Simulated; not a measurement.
# Na3HfO: what a guessed cell relaxes into

The task: take a trial cell of Na3HfO to zero force and stress.

Program: an electronic-structure code. Level of theory: DFT PBE, scalar-relativistic, plane waves, PAW. These are calculated values, not measurements.

1 further run of the same task is left out (it didn't finish).

## (1) Starting point

The structure is cubic, space group Pm-3m (No. 221). Conventional cell: a = 4.312 Å, b = 4.312 Å, c = 4.312 Å, α = 90.00°, β = 90.00°, γ = 90.00°. Na (site symmetry 4/mmm) is surrounded by 2 O at 2.16 Å. Hf (site symmetry m-3m) has 12 Na at 3.05 Å in its first shell of neighbours. Around O (site symmetry m-3m) lie 6 Na at 2.16 Å.

As a file:

```
CELL_PARAMETERS angstrom
4.31178 0.00000 0.00000
0.00000 4.31178 0.00000
0.00000 0.00000 4.31178
ATOMIC_POSITIONS crystal
Na 0.50000 0.00000 0.00000
Na 0.00000 0.50000 0.00000
Na 0.00000 0.00000 0.50000
Hf 0.50000 0.50000 0.50000
O 0.00000 0.00000 0.00000
```

A structure generator made this guess: species swapped into a database cell of EuHfO3 (Pm-3m, No. 221), with Hf on the Eu sites, O on the Hf sites and Na on the O sites. The dimensions are guesses.

## (2) Probe: one point on a coarse mesh

File input.yaml:

```yaml
crystal:
  lattice:
    - [4.31178484, 0.0, 0.0]
    - [0.0, 4.31178484, 0.0]
    - [0.0, 0.0, 4.31178484]
  atoms:
    - { symbol: Na, position: [0.5, 0.0, 0.0] }
    - { symbol: Na, position: [0.0, 0.5, 0.0] }
    - { symbol: Na, position: [0.0, 0.0, 0.5] }
    - { symbol: Hf, position: [0.5, 0.5, 0.5] }
    - { symbol: O, position: [0.0, 0.0, 0.0] }
basis:
  ecutwfc: 420
kpoints:
  mp_grid: { grid: [4, 4, 4] }
hamiltonian:
  xc: pbe
scf:
  occupations: { method: gaussian, width: 0.1 }
  lower_state_search: "off"
output:
  forces: true
  stress: true
  eigenvalues: true
```

Run with:

```bash
$ dft run input.yaml --threads 1 --pin off --max-ram 2560MiB --backend cpu --events-out ev --progress --plain --runs-dir out
```

The log of the run, cut to the lines that bear on the results:

```text
[...]
SCF converged after 8 iterations
Free energy (F): -20743.130609 eV
[...]
E sigma→0 (E₀):  -20743.111425 eV
Entropy (-TS):   -0.038369 eV (-7.674 meV/atom)
Fermi energy:    9.735159 eV
[...]
--- Forces (eV/Å), atoms counted from 1 ---
  atom   1  Na     0.00000000    -0.00000000     0.00000000
  atom   2  Na     0.00000000    -0.00000000    -0.00000000
  atom   3  Na     0.00000000     0.00000000    -0.00000000
  atom   4  Hf     0.00000000    -0.00000000     0.00000000
  atom   5  O     -0.00000000    -0.00000000    -0.00000000
[...]
--- Stress (GPa, compression-positive) ---
       16.191041       0.000000       0.000000
        0.000000      16.191041       0.000000
        0.000000       0.000000      16.191041
  P = ⅓ Tr σ = 16.1910 GPa (161.910 kbar)
--- Band table (eV; the first three rows and the last of 10) ---
[...]
```

It took 2 s on 1 thread of Arm Neoverse V1, shared host; peak memory 0.32 GiB.

From the probe: pressure 16.2 GPa, largest force 0.00 eV/Å, gap on this mesh none (metal). A guess like this is first relaxed loosely on the coarse mesh.

## (3) Coarse relaxation

Changes to input.yaml since step 2:

```diff
@@ -24 +24,6 @@
   eigenvalues: true
+relax:
+  adjacent_minimum: "off"
+  f_tol: 0.04
+  max_steps: 70
+  cell: { stress_tol: 0.4 }
```

Run with:

```bash
$ dft run input.yaml --threads 1 --pin off --max-ram 2560MiB --backend cpu --events-out ev --progress --plain --runs-dir out
```

The log of the run:

```text
Warning: RAYON_NUM_THREADS=1 ignored (pool sized by the plan → 1); use --threads N
Engine: dft, aarch64-unknown-linux-gnu
Pseudopotentials: kind: paw
Pseudopotential: Na, paw, valence charge 9, recommended cutoff 420 eV (normal), Na.paw
Pseudopotential: Hf, paw, valence charge 26, recommended cutoff 420 eV (normal), Hf.paw
Pseudopotential: O, paw, valence charge 6, recommended cutoff 420 eV (normal), O.paw
Functional definition: PBE
  parameter kappa = 0.804
  parameter beta = 0.06672455060314922
  exchange = pbe_x(kappa = kappa, mu = beta*pi^2/3)
  correlation = pbe_c(beta = beta)
Crystal: 5 atoms, lattice volume = 80.162 Å³
Basis set: ecut = 420 eV, 1551 PW (Γ), exchange–correlation on 60×60×60 points (8 copies of the dense FFT grid, shifted against one another)
Bands: 36, of which v1, the nominal top of the filled ones, is band 30 counted from 1 (29 counted from 0)
Symmetry: 48 space group operations
Space group: Pm-3m (ITA 221), of the structure as read, at distance tolerance 4.3e-5 Å
k-points: 10 of 64
Non-local potential: Na, projectors of the file, l = 0: 3, l = 1: 2, l = 2: 1
Non-local potential: Hf, projectors of the file, l = 0: 3, l = 1: 2, l = 2: 2, l = 3: 3
Non-local potential: O, projectors of the file, l = 0: 2, l = 1: 2, l = 2: 1
PAW form: soft (Blöchl's): semilocal exchange-correlation on the pseudo side does not see the compensation charge
PAW one-centre angular grid: Na, 110 points (default); XC on 64 Gauss nodes
PAW one-centre angular grid: Hf, 590 points (default); XC on 64 Gauss nodes
PAW one-centre angular grid: O, 110 points (default); XC on 64 Gauss nodes
Initial density: superposition of atomic densities (neutral atoms: chi_scale 0, normalization atom), corrected by the library's trained network
Initial wavefunctions: pseudopotential atomic-orbital guess
Functional: x = pbe(κ = 0.804, μ = 0.2195149727645171), c = pbe(β = 0.06672455060314922)
SCF iter   1: F=—  HF=-20743.141925 eV  |F-HF|=—  |Δ(HF+E_count)|=         —  Δρ=8.94e-3  dr2=9.63e-2  ethr=1.77e-3  ⟨swp⟩=5.1  Hψ=1176  notcnv=0
preconditioner: auto → Resta (q_TF=auto, 2.592 Å⁻¹)  ε∞=3.8  [insulator: Δε(μ)=0.162 eV  Ē_g=16.542 eV  σ=0.100 eV  W_gap=0.51  n_scr=26 (ndim 8)  ℏωp=27.8 eV  f_vac=0.000  D(μ)=7.30/eV (n_scr^D=80)  ε∞_Penn≈3.8]
SCF iter   2: F=—  HF=-20743.133383 eV  |F-HF|=—  |Δ(HF+E_count)|=   8.54e-3  Δρ=4.36e-3  dr2=2.47e-2  ethr=1.63e-4  ⟨swp⟩=1.0  Hψ=440  notcnv=0
SCF iter   3: F=—  HF=-20743.130067 eV  |F-HF|=—  |Δ(HF+E_count)|=   3.32e-3  Δρ=6.05e-4  dr2=5.64e-4  ethr=4.18e-5  ⟨swp⟩=1.9  Hψ=369  notcnv=0  defer=3
SCF iter   4: F=—  HF=-20743.130097 eV  |F-HF|=—  |Δ(HF+E_count)|=   3.00e-5  Δρ=4.43e-4  dr2=1.24e-4  ethr=9.57e-7  ⟨swp⟩=2.1  Hψ=640  notcnv=0  defer=3
SCF iter   5: F=—  HF=-20743.129914 eV  |F-HF|=—  |Δ(HF+E_count)|=   1.83e-4  Δρ=1.64e-4  dr2=1.50e-5  ethr=2.10e-7  ⟨swp⟩=2.4  Hψ=647  notcnv=0  defer=3
SCF iter   6: F=—  HF=-20743.130609 eV  |F-HF|=—  |Δ(HF+E_count)|=   6.96e-4  Δρ=3.87e-5  dr2=4.82e-7  ethr=2.55e-8  ⟨swp⟩=2.0  Hψ=629  notcnv=0  defer=3
SCF iter   7: F=—  HF=-20743.130609 eV  |F-HF|=—  |Δ(HF+E_count)|=   6.67e-8  Δρ=6.87e-6  dr2=3.11e-8  ethr=1.69e-10  ⟨swp⟩=7.9  Hψ=1494  notcnv=0
SCF iter   8: F=-20743.130609 eV  HF=-20743.130609 eV  |F-HF|=9.19e-9  |Δ(HF+E_count)|=   2.79e-8  Δρ=3.51e-6  dr2=4.48e-9  ethr=5.27e-11  ⟨swp⟩=4.0  Hψ=1072  notcnv=0
SCF 1 converged in 8 iterations: F = -20743.130609 eV  dr2 = 4.48e-9
relax step   1: F+E_penalty+E_count = -20743.13060931 eV  Δ(F+E_penalty+E_count) = +0.000e0 eV  max|allowed force component| = 2.962e-28 eV/Å  Δτ_max = 0.0000 Å  P = +16.191 GPa  Ω = 80.162 Å³  (8 SCF iters, dr2 threshold 1.00e-7 eV, accepted)
Crystal: 5 atoms, lattice volume = 92.467 Å³
Basis set: ecut = 420 eV, 1839 PW (Γ), exchange–correlation on 60×60×60 points (8 copies of the dense FFT grid, shifted against one another)
Initial density: handed on by an earlier stage of this run
Initial wavefunctions: those handed on with the density
iter 1 solved again at ethr=2.42e-4 eV; its pass at ethr=3.10e-3 eV (dr2=1.43e-1 eV) is discarded
SCF iter   1: F=—  HF=-20743.948388 eV  |F-HF|=—  |Δ(HF+E_count)|=         —  Δρ=8.31e-3  dr2=1.40e-1  ethr=2.42e-4  ⟨swp⟩=1.9  Hψ=1786  notcnv=0
preconditioner: auto → Resta (q_TF=auto, 2.531 Å⁻¹)  ε∞=3.5  [insulator: Δε(μ)=0.134 eV  Ē_g=16.353 eV  σ=0.100 eV  W_gap=0.60  n_scr=26 (ndim 8)  ℏωp=25.9 eV  f_vac=0.000  D(μ)=8.60/eV (n_scr^D=92)  ε∞_Penn≈3.5]
SCF iter   2: F=—  HF=-20743.931893 eV  |F-HF|=—  |Δ(HF+E_count)|=   1.65e-2  Δρ=4.43e-3  dr2=4.16e-2  ethr=2.37e-4  ⟨swp⟩=1.1  Hψ=361  notcnv=0
SCF iter   3: F=—  HF=-20743.925846 eV  |F-HF|=—  |Δ(HF+E_count)|=   6.05e-3  Δρ=9.00e-4  dr2=8.76e-4  ethr=7.04e-5  ⟨swp⟩=2.1  Hψ=448  notcnv=0
SCF iter   4: F=—  HF=-20743.925856 eV  |F-HF|=—  |Δ(HF+E_count)|=   9.95e-6  Δρ=6.18e-4  dr2=3.62e-4  ethr=1.49e-6  ⟨swp⟩=2.7  Hψ=794  notcnv=0
SCF iter   5: F=—  HF=-20743.925570 eV  |F-HF|=—  |Δ(HF+E_count)|=   2.86e-4  Δρ=1.79e-4  dr2=3.04e-5  ethr=6.14e-7  ⟨swp⟩=2.0  Hψ=642  notcnv=0
SCF iter   6: F=—  HF=-20743.927330 eV  |F-HF|=—  |Δ(HF+E_count)|=   1.76e-3  Δρ=4.55e-5  dr2=1.58e-6  ethr=5.15e-8  ⟨swp⟩=2.0  Hψ=629  notcnv=0
SCF iter   7: F=-20743.927330 eV  HF=-20743.927330 eV  |F-HF|=7.34e-8  |Δ(HF+E_count)|=   7.49e-7  Δρ=1.01e-5  dr2=5.85e-8  ethr=8.47e-10  ⟨swp⟩=7.5  Hψ=1584  notcnv=0
SCF 2 converged in 7 iterations: F = -20743.927330 eV  dr2 = 5.85e-8
relax step   2: F+E_penalty+E_count = -20743.92733033 eV  Δ(F+E_penalty+E_count) = -7.967e-1 eV  max|allowed force component| = 1.599e-29 eV/Å  Δτ_max = 0.0000 Å  P = +5.856 GPa  Ω = 92.467 Å³  energy of the carried Pulay correction = -1.090e-2 eV  (7 SCF iters, dr2 threshold 5.00e-7 eV, accepted)
Crystal: 5 atoms, lattice volume = 101.250 Å³
Basis set: ecut = 420 eV, 1935 PW (Γ), exchange–correlation on 60×60×60 points (8 copies of the dense FFT grid, shifted against one another)
iter 1 solved again at ethr=1.25e-4 eV; its pass at ethr=3.10e-3 eV (dr2=7.37e-2 eV) is discarded
SCF iter   1: F=—  HF=-20744.112249 eV  |F-HF|=—  |Δ(HF+E_count)|=         —  Δρ=5.91e-3  dr2=7.26e-2  ethr=1.25e-4  ⟨swp⟩=2.0  Hψ=1787  notcnv=0
preconditioner: auto → Kerker (q_TF=auto, 2.493 Å⁻¹)  [metal: Δε(μ)=0.103 eV  Ē_g=16.151 eV  σ=0.100 eV  W_gap=0.50  n_scr=26 (ndim 8)  ℏωp=24.8 eV  f_vac=0.000  D(μ)=8.74/eV (n_scr^D=92)]
SCF iter   2: F=—  HF=-20744.105940 eV  |F-HF|=—  |Δ(HF+E_count)|=   6.31e-3  Δρ=3.23e-3  dr2=2.56e-2  ethr=1.23e-4  ⟨swp⟩=1.0  Hψ=360  notcnv=0
SCF iter   3: F=—  HF=-20744.103033 eV  |F-HF|=—  |Δ(HF+E_count)|=   2.91e-3  Δρ=9.58e-4  dr2=1.32e-3  ethr=4.34e-5  ⟨swp⟩=2.1  Hψ=442  notcnv=0
SCF iter   4: F=—  HF=-20744.102880 eV  |F-HF|=—  |Δ(HF+E_count)|=   1.53e-4  Δρ=5.55e-4  dr2=4.59e-4  ethr=2.24e-6  ⟨swp⟩=2.0  Hψ=655  notcnv=0
SCF iter   5: F=—  HF=-20744.105219 eV  |F-HF|=—  |Δ(HF+E_count)|=   2.34e-3  Δρ=2.50e-4  dr2=1.34e-4  ethr=7.77e-7  ⟨swp⟩=2.1  Hψ=518  notcnv=0
SCF iter   6: F=—  HF=-20744.105202 eV  |F-HF|=—  |Δ(HF+E_count)|=   1.64e-5  Δρ=1.01e-4  dr2=9.42e-6  ethr=2.27e-7  ⟨swp⟩=2.4  Hψ=592  notcnv=0
SCF iter   7: F=—  HF=-20744.105202 eV  |F-HF|=—  |Δ(HF+E_count)|=   9.01e-7  Δρ=4.68e-5  dr2=2.11e-6  ethr=1.60e-8  ⟨swp⟩=2.2  Hψ=588  notcnv=0
SCF iter   8: F=—  HF=-20744.105202 eV  |F-HF|=—  |Δ(HF+E_count)|=   9.11e-8  Δρ=3.24e-5  dr2=1.21e-6  ethr=8.47e-10  ⟨swp⟩=6.2  Hψ=1554  notcnv=0
SCF iter   9: F=-20744.105201 eV  HF=-20744.105202 eV  |F-HF|=4.53e-8  |Δ(HF+E_count)|=   1.12e-7  Δρ=6.35e-6  dr2=4.85e-8  ethr=8.47e-10  ⟨swp⟩=2.8  Hψ=1189  notcnv=0
SCF 3 converged in 9 iterations: F = -20744.105201 eV  dr2 = 4.85e-8
relax step   3: F+E_penalty+E_count = -20744.10520149 eV  Δ(F+E_penalty+E_count) = -1.779e-1 eV  max|allowed force component| = 8.115e-29 eV/Å  Δτ_max = 0.0000 Å  P = +1.146 GPa  Ω = 101.250 Å³  energy of the carried Pulay correction = -1.778e-2 eV  (9 SCF iters, dr2 threshold 5.00e-7 eV, accepted)
[... 12 lines left out ...]
relax step   4: F+E_penalty+E_count = -20744.11262104 eV  Δ(F+E_penalty+E_count) = -7.420e-3 eV  max|allowed force component| = 5.743e-29 eV/Å  Δτ_max = 0.0000 Å  P = +0.096 GPa  Ω = 103.644 Å³  energy of the carried Pulay correction = -1.954e-2 eV  (7 SCF iters, dr2 threshold 5.00e-7 eV, accepted)
[... 13 lines left out ...]
relax step   5: F+E_penalty+E_count = -20744.19258574 eV  Δ(F+E_penalty+E_count) = -7.996e-2 eV  max|allowed force component| = 2.177e-29 eV/Å  Δτ_max = 0.0000 Å  P = +1.176 GPa  Ω = 103.644 Å³  stress off target by 1.18e0 GPa  SCF on the basis re-selected at this cell (its energy is not comparable with the rows above)  (8 SCF iters)
[... 13 lines left out ...]
relax step   6: F+E_penalty+E_count = -20744.20273749 eV  Δ(F+E_penalty+E_count) = -1.015e-2 eV  max|allowed force component| = 3.166e-29 eV/Å  Δτ_max = 0.0000 Å  P = +0.294 GPa  Ω = 106.417 Å³  energy of the carried Pulay correction = -2.399e-3 eV  (7 SCF iters, dr2 threshold 5.00e-7 eV, accepted)
iter 1 solved again at ethr=1.67e-8 eV; its pass at ethr=3.10e-3 eV (dr2=9.83e-6 eV) is discarded
SCF iter   1: F=—  HF=-20744.205042 eV  |F-HF|=—  |Δ(HF+E_count)|=         —  Δρ=3.65e-4  dr2=6.80e-6  ethr=1.67e-8  ⟨swp⟩=3.0  Hψ=2160  notcnv=0
preconditioner: auto → Kerker (q_TF=auto, 2.473 Å⁻¹)  [metal: Δε(μ)=0.089 eV  Ē_g=16.048 eV  σ=0.100 eV  W_gap=0.43  n_scr=26 (ndim 8)  ℏωp=24.1 eV  f_vac=0.000  D(μ)=8.71/eV (n_scr^D=92)]
SCF iter   2: F=—  HF=-20744.204991 eV  |F-HF|=—  |Δ(HF+E_count)|=   5.07e-5  Δρ=1.82e-4  dr2=1.21e-6  ethr=1.15e-8  ⟨swp⟩=2.0  Hψ=646  notcnv=0
SCF iter   3: F=—  HF=-20744.205330 eV  |F-HF|=—  |Δ(HF+E_count)|=   3.39e-4  Δρ=5.37e-5  dr2=1.86e-7  ethr=2.05e-9  ⟨swp⟩=2.3  Hψ=553  notcnv=0
SCF iter   4: F=—  HF=-20744.205362 eV  |F-HF|=—  |Δ(HF+E_count)|=   3.12e-5  Δρ=4.40e-6  dr2=2.12e-8  ethr=3.15e-10  ⟨swp⟩=2.0  Hψ=586  notcnv=0
SCF iter   5: F=—  HF=-20744.205361 eV  |F-HF|=—  |Δ(HF+E_count)|=   1.17e-8  Δρ=2.47e-6  dr2=1.13e-8  ethr=3.60e-11  ⟨swp⟩=2.0  Hψ=656  notcnv=0
SCF iter   6: F=-20744.205362 eV  HF=-20744.205362 eV  |F-HF|=4.77e-10  |Δ(HF+E_count)|=   1.81e-8  Δρ=7.52e-7  dr2=8.07e-10  ethr=5.42e-12  ⟨swp⟩=2.9  Hψ=1204  notcnv=0
SCF 7 converged in 6 iterations: F = -20744.205362 eV  dr2 = 8.07e-10
relax step   7: F+E_penalty+E_count = -20744.20536152 eV  Δ(F+E_penalty+E_count) = -2.624e-3 eV  max|allowed force component| = 2.523e-29 eV/Å  Δτ_max = 0.0000 Å  P = +0.296 GPa  Ω = 106.417 Å³  stress off target by 2.96e-1 GPa  SCF on the basis re-selected at this cell (its energy is not comparable with the rows above)  (6 SCF iters)
basis re-selected at this cell: Δ(F+E_penalty+E_count) = -2.624e-3 eV, ΔP = +0.001 GPa vs the last step (what re-selecting the basis moved, of the pressure what is left beyond the Pulay correction that the steps carried, after the strain that the cell walked since its last selection, with what the two solves' SCF thresholds leave and, on support functions, any second-order correction that the steps lacked; it is no measure of the basis error at this ecutwfc). This SCF's stress stands 2.96e-1 GPa from its target on what of the cell is left free (relax.cell.stress_tol is 4.00e-1 GPa) and its largest allowed force component is 2.52e-29 eV/Å (relax.f_tol is 4.00e-2 eV/Å): within both
SCF converged after 6 iterations
Free energy (F): -20744.205362 eV
Harris-Foulkes:  -20744.205362 eV  (|F-HF|=4.77e-10)
Internal energy: -20744.161817 eV  (E = F + TS)
E sigma→0 (E₀):  -20744.183589 eV
Entropy (-TS):   -0.043545 eV (-8.709 meV/atom)
Fermi energy:    6.567779 eV
--- Per-component energies (eV) ---
  E_band       = -895.292236
  E_kinetic    = 956.858998
  E_local      = -10779.663176  (includes V_loc(G=0)·N_el)
  E_nonlocal   = -850.459572
  E_hartree    = 4507.515670
  E_xc         = -488.225301
  E_vxc        = -506.855085  (∫ρ·V_xc dr)
  E_paw        = -7873.303760  (= ΣΔE_a)
  E_vpaw       = 1269.793090  (= ΣTr[D̂ρ^β])
  E_aug_tail   = 0.002263  (compensation charges beyond the density's cutoff)
  E_ewald      = -6216.886939
  E_smearing   = -0.043545  (= −TS)
  E_closure    = -0.000000  (closes the sum)
  Σ components = -20744.205362   (vs F -20744.205362, Δ=0.00e0)
--- Forces (eV/Å), atoms counted from 1 ---
  atom   1  Na    -0.00000000     0.00000000    -0.00000000
  atom   2  Na    -0.00000000     0.00000000    -0.00000000
  atom   3  Na    -0.00000000     0.00000000    -0.00000000
  atom   4  Hf     0.00000000    -0.00000000    -0.00000000
  atom   5  O      0.00000000     0.00000000     0.00000000
  max |Σ_I F_I| component: 1.06e-29 eV/Å
--- Stress (GPa, compression-positive) ---
        0.295920       0.000000      -0.000000
        0.000000       0.295920       0.000000
       -0.000000       0.000000       0.295920
  P = ⅓ Tr σ = 0.2959 GPa (2.959 kbar)
--- Band table (eV; the first three rows and the last of 10) ---
  k-point 0: bands = ["-56.9404", "-44.6426", "-44.6334", "-44.6334", "-25.5261", "-25.5261", "-25.5261", "-16.6422", "-16.6422", "-16.6422", "-16.6203", "-16.6203", "-16.6203", "-16.4566", "-16.4566", "-16.4566", "-9.6118", "-6.9502", "-6.9144", "-6.9144", "-6.9144", "-6.8830", "-6.8830", "-6.8830", "2.5939", "4.6747", "4.6747", "4.6747", "6.0132", "6.0132", "7.4442", "7.4442", "7.4442", "10.3297", "10.3297", "10.3297"]
  k-point 1: bands = ["-56.9403", "-44.6415", "-44.6346", "-44.6334", "-25.5276", "-25.5259", "-25.5259", "-16.6400", "-16.6383", "-16.6383", "-16.6224", "-16.6224", "-16.6212", "-16.4694", "-16.4586", "-16.4586", "-9.5794", "-6.9503", "-6.9145", "-6.9143", "-6.9143", "-6.8835", "-6.8829", "-6.8829", "2.7514", "4.6619", "4.6619", "4.7532", "6.1063", "6.2838", "7.3619", "7.3619", "7.4820", "8.7449", "10.4086", "10.4086"]
  k-point 2: bands = ["-56.9403", "-44.6396", "-44.6365", "-44.6334", "-25.5291", "-25.5257", "-25.5257", "-16.6374", "-16.6322", "-16.6322", "-16.6267", "-16.6267", "-16.6221", "-16.4826", "-16.4606", "-16.4606", "-9.5469", "-6.9503", "-6.9147", "-6.9142", "-6.9142", "-6.8839", "-6.8828", "-6.8828", "2.8466", "4.6480", "4.6480", "5.4662", "5.9570", "6.2048", "7.2917", "7.2917", "7.5209", "7.6810", "10.4524", "10.4524"]
  k-point 9: bands = ["-56.9403", "-44.6364", "-44.6364", "-44.6364", "-25.5291", "-25.5291", "-25.5291", "-16.6614", "-16.6614", "-16.6614", "-16.5947", "-16.5947", "-16.5947", "-16.5907", "-16.4266", "-16.4266", "-9.4246", "-6.9504", "-6.9139", "-6.9139", "-6.9139", "-6.8836", "-6.8836", "-6.8836", "4.1281", "4.1281", "4.1281", "5.9657", "6.9614", "6.9614", "6.9614", "7.3447", "7.3447", "7.3447", "7.9267", "7.9267"]
--- Relaxed structure (5 steps of the walk, 5 accepted, 2 SCFs on fresh bases) ---
  F+E_penalty+E_count = -20744.20536152 eV   max|allowed force component| = 2.523e-29 eV/Å   (the final SCF, on the basis selected at the relaxed cell)
  cell:  # Å, volume = 106.4173 Å³
    - [4.7388259228054626, 6.98149604840373e-34, 2.0543252740130518e-33]
    - [9.549402640920046e-34, 4.7388259228054626, -1.2839532962581572e-34]
    - [1.6691392851356046e-33, -1.2839532962581572e-34, 4.7388259228054626]
  atoms:
    - { symbol: Na, position: [0.5, 2.620443604294228e-34, -7.146664375355822e-35] }
    - { symbol: Na, position: [-2.3107548146956355e-33, 0.5, -3.0968878959850184e-34] }
    - { symbol: Na, position: [-3.382754470997696e-33, 8.337775104558825e-35, 0.5] }
    - { symbol: Hf, position: [0.5, 0.5, 0.5] }
    - { symbol: O, position: [7.861330812892275e-34, -3.930665406440873e-34, 1.6675550209143956e-34] }
```

Wall time 16 s (1 thread of Arm Neoverse V1, shared host); peak memory 0.37 GiB.

Step by step:

| step | energy from step 1 (eV/cell) | largest force component (eV/Å) | pressure (GPa) | volume (Å³) |
| --- | --- | --- | --- | --- |
| 1 | 0.0000 | 0.0000 | 16.19 | 80.16 |
| 2 | -0.7967 | 0.0000 | 5.86 | 92.47 |
| 3 | -0.9746 | 0.0000 | 1.15 | 101.25 |
| 4 | -0.9820 | 0.0000 | 0.10 | 103.64 |
| 5 | -1.0620 | 0.0000 | 1.18 | 103.64 |
| 6 | -1.0721 | 0.0000 | 0.29 | 106.42 |
| 7 | -1.0748 | 0.0000 | 0.30 | 106.42 |

Step 1 is the start. Steps 5, 7 each repeat the geometry before them on a plane-wave basis chosen anew, so the energy can jump there without any move.

|  | before | after | change |
| --- | --- | --- | --- |
| a (Å) | 4.312 | 4.739 | +9.9 % |
| b (Å) | 4.312 | 4.739 | +9.9 % |
| c (Å) | 4.312 | 4.739 | +9.9 % |
| volume (Å³/atom) | 16.03 | 21.28 | +32.8 % |
| shortest distance (Å) | 2.156 | 2.369 | +9.9 % |
| space group (0.01 Å) | Pm-3m | Pm-3m | same |

Forces and stress were held to the start's 48 operations: a distortion of lower symmetry was not tested.

[end of part 1 of 2]
